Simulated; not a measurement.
Molecular dynamics of Rb$_{2}$SnH$_{11}$N$_{6}$, charge -1

The input (input.yaml):

```yaml
crystal:
  lattice:
    - [6.860926, 0.0, 0.0]
    - [-3.430463, 5.941736, 0.0]
    - [0.0, 0.0, 5.774498]
  atoms:
    - { symbol: Rb, position: [0.6666667, 0.3333333, 0.794953] }
    - { symbol: Rb, position: [0.3333333, 0.6666667, 0.205047] }
    - { symbol: Sn, position: [0.0, 0.0, 0.0] }
    - { symbol: H, position: [0.265369, 0.415137, 0.783089] }
    - { symbol: H, position: [0.149768, 0.734631, 0.783089] }
    - { symbol: H, position: [0.584863, 0.850232, 0.783089] }
    - { symbol: H, position: [0.734631, 0.584863, 0.216911] }
    - { symbol: H, position: [0.850232, 0.265369, 0.216911] }
    - { symbol: H, position: [0.415137, 0.149768, 0.216911] }
    - { symbol: H, position: [0.054635, 0.254996, 0.611076] }
    - { symbol: H, position: [0.200361, 0.945365, 0.611076] }
    - { symbol: H, position: [0.745004, 0.799639, 0.611076] }
    - { symbol: H, position: [0.799639, 0.054635, 0.388924] }
    - { symbol: H, position: [0.254996, 0.200361, 0.388924] }
    - { symbol: "N", position: [0.092323, 0.305523, 0.782315] }
    - { symbol: "N", position: [0.2132, 0.907677, 0.782315] }
    - { symbol: "N", position: [0.694477, 0.7868, 0.782315] }
    - { symbol: "N", position: [0.907677, 0.694477, 0.217685] }
    - { symbol: "N", position: [0.7868, 0.092323, 0.217685] }
    - { symbol: "N", position: [0.305523, 0.2132, 0.217685] }
total_charge: -1
basis:
  ecutwfc: 420.0
kpoints:
  mp_grid: { grid: [2, 2, 2] }
hamiltonian:
  xc: pbe
scf:
  occupations: { method: fermi_dirac, width: 0.05 }
  lower_state_search: "off"
md:
  timestep: 0.5
  n_steps: 230
  ensemble: nvt_langevin
  temperature: 1200.0
  initial_velocities: maxwell_boltzmann
  seed: 126961
  friction: 0.01
```

Launched with:

```bash
$ dft run input.yaml --threads 1 --pin off --max-ram 3072MiB --backend cpu --events-out ev --progress --plain --runs-dir out
```

It starts from an unrelaxed structure (largest force component 2.15 eV/Å).

Output, in part (step lines):

```
md step     0: t =     0.00 fs  T =  1140.0 K  F+E_penalty+E_count = -15037.10745031 eV  E_kin = 2.947128 eV  (10 SCF iters)
md step     1: t =     0.50 fs  T =  1119.8 K  F+E_penalty+E_count = -15037.07386119 eV  E_kin = 2.894917 eV  (8 SCF iters)
md step     2: t =     1.00 fs  T =  1090.3 K  F+E_penalty+E_count = -15036.96492621 eV  E_kin = 2.818771 eV  (8 SCF iters)
md step     3: t =     1.50 fs  T =  1044.4 K  F+E_penalty+E_count = -15036.81142453 eV  E_kin = 2.699873 eV  (8 SCF iters)
md step     4: t =     2.00 fs  T =  1007.5 K  F+E_penalty+E_count = -15036.64810162 eV  E_kin = 2.604683 eV  (8 SCF iters)
md step     5: t =     2.50 fs  T =   925.6 K  F+E_penalty+E_count = -15036.52236189 eV  E_kin = 2.392761 eV  (6 SCF iters)
md step     6: t =     3.00 fs  T =   952.4 K  F+E_penalty+E_count = -15036.48199935 eV  E_kin = 2.462185 eV  (7 SCF iters)
md step     7: t =     3.50 fs  T =   972.2 K  F+E_penalty+E_count = -15036.51057926 eV  E_kin = 2.513381 eV  (7 SCF iters)
[... lines left out ...]
md step   230: t =   115.00 fs  T =  1065.3 K  F+E_penalty+E_count = -15035.22597455 eV  E_kin = 2.754128 eV  (9 SCF iters)
```

The steps, from the saved trajectory:

```
time (fs)  T (K)  potential energy less start (eV)
      0.0   1140                             0.000
      3.5    972                             0.597
      7.0    722                             1.093
     10.5    831                             0.836
     14.0    720                             1.156
     17.5    691                             1.564
     21.0    812                             1.242
     24.5    902                             1.138
     28.0    731                             1.571
     31.5    718                             1.589
     35.0    828                             1.524
     38.5    878                             1.525
     42.0    945                             1.470
     45.5    890                             1.794
     49.0    948                             1.727
     52.5   1020                             1.482
     56.0   1039                             1.578
     59.5    889                             1.666
     63.0    988                             1.539
     66.5    909                             1.679
     70.0    838                             1.827
     73.5    773                             1.718
     77.0    832                             1.689
     80.5    801                             1.865
     84.0    813                             1.960
     87.5    932                             2.009
     91.0    857                             1.955
     94.5    900                             2.015
     98.0    983                             1.813
    101.5    971                             1.674
    105.0    907                             1.809
    108.5    925                             1.847
    112.0    945                             1.886
```

All steps were run. The mean temperature of the second half is 25 % below the set value. A run of 0.12 ps of so small a system gives no equilibrium averages. Limits of this set-up: coarse k mesh, charged cell in a uniform background, uncorrected.

Mean squared displacements from the first frame to the last, about the centre of mass: Rb 0.32 Å², Sn 0.08 Å², H 0.74 Å², N 0.15 Å².

Last frame:

```xyz
20
Lattice="6.8609 0.0000 0.0000 -3.4305 5.9417 0.0000 0.0000 0.0000 5.7745" Properties=species:S:1:pos:R:3
Rb 3.933 2.280 4.119
Rb 0.122 4.389 1.614
Sn 0.181 -0.163 0.037
H 0.548 1.919 4.273
H -1.898 4.817 3.558
H 1.115 4.863 4.687
H 4.254 3.367 1.103
H 5.320 1.284 1.320
H 1.422 2.024 0.328
H -0.827 1.277 3.890
H -2.009 6.232 3.576
H 2.204 4.643 3.651
H 5.689 -0.110 2.192
H 1.509 1.620 1.982
N -0.392 1.768 4.637
N -1.471 5.589 4.177
N 2.103 4.440 4.646
N 3.914 4.272 1.534
N 5.267 0.302 1.283
N 1.054 1.430 1.082
```

The run took 12 min on 1 thread of Arm Neoverse V2, with other jobs on the host, peak memory 0.55 GiB.
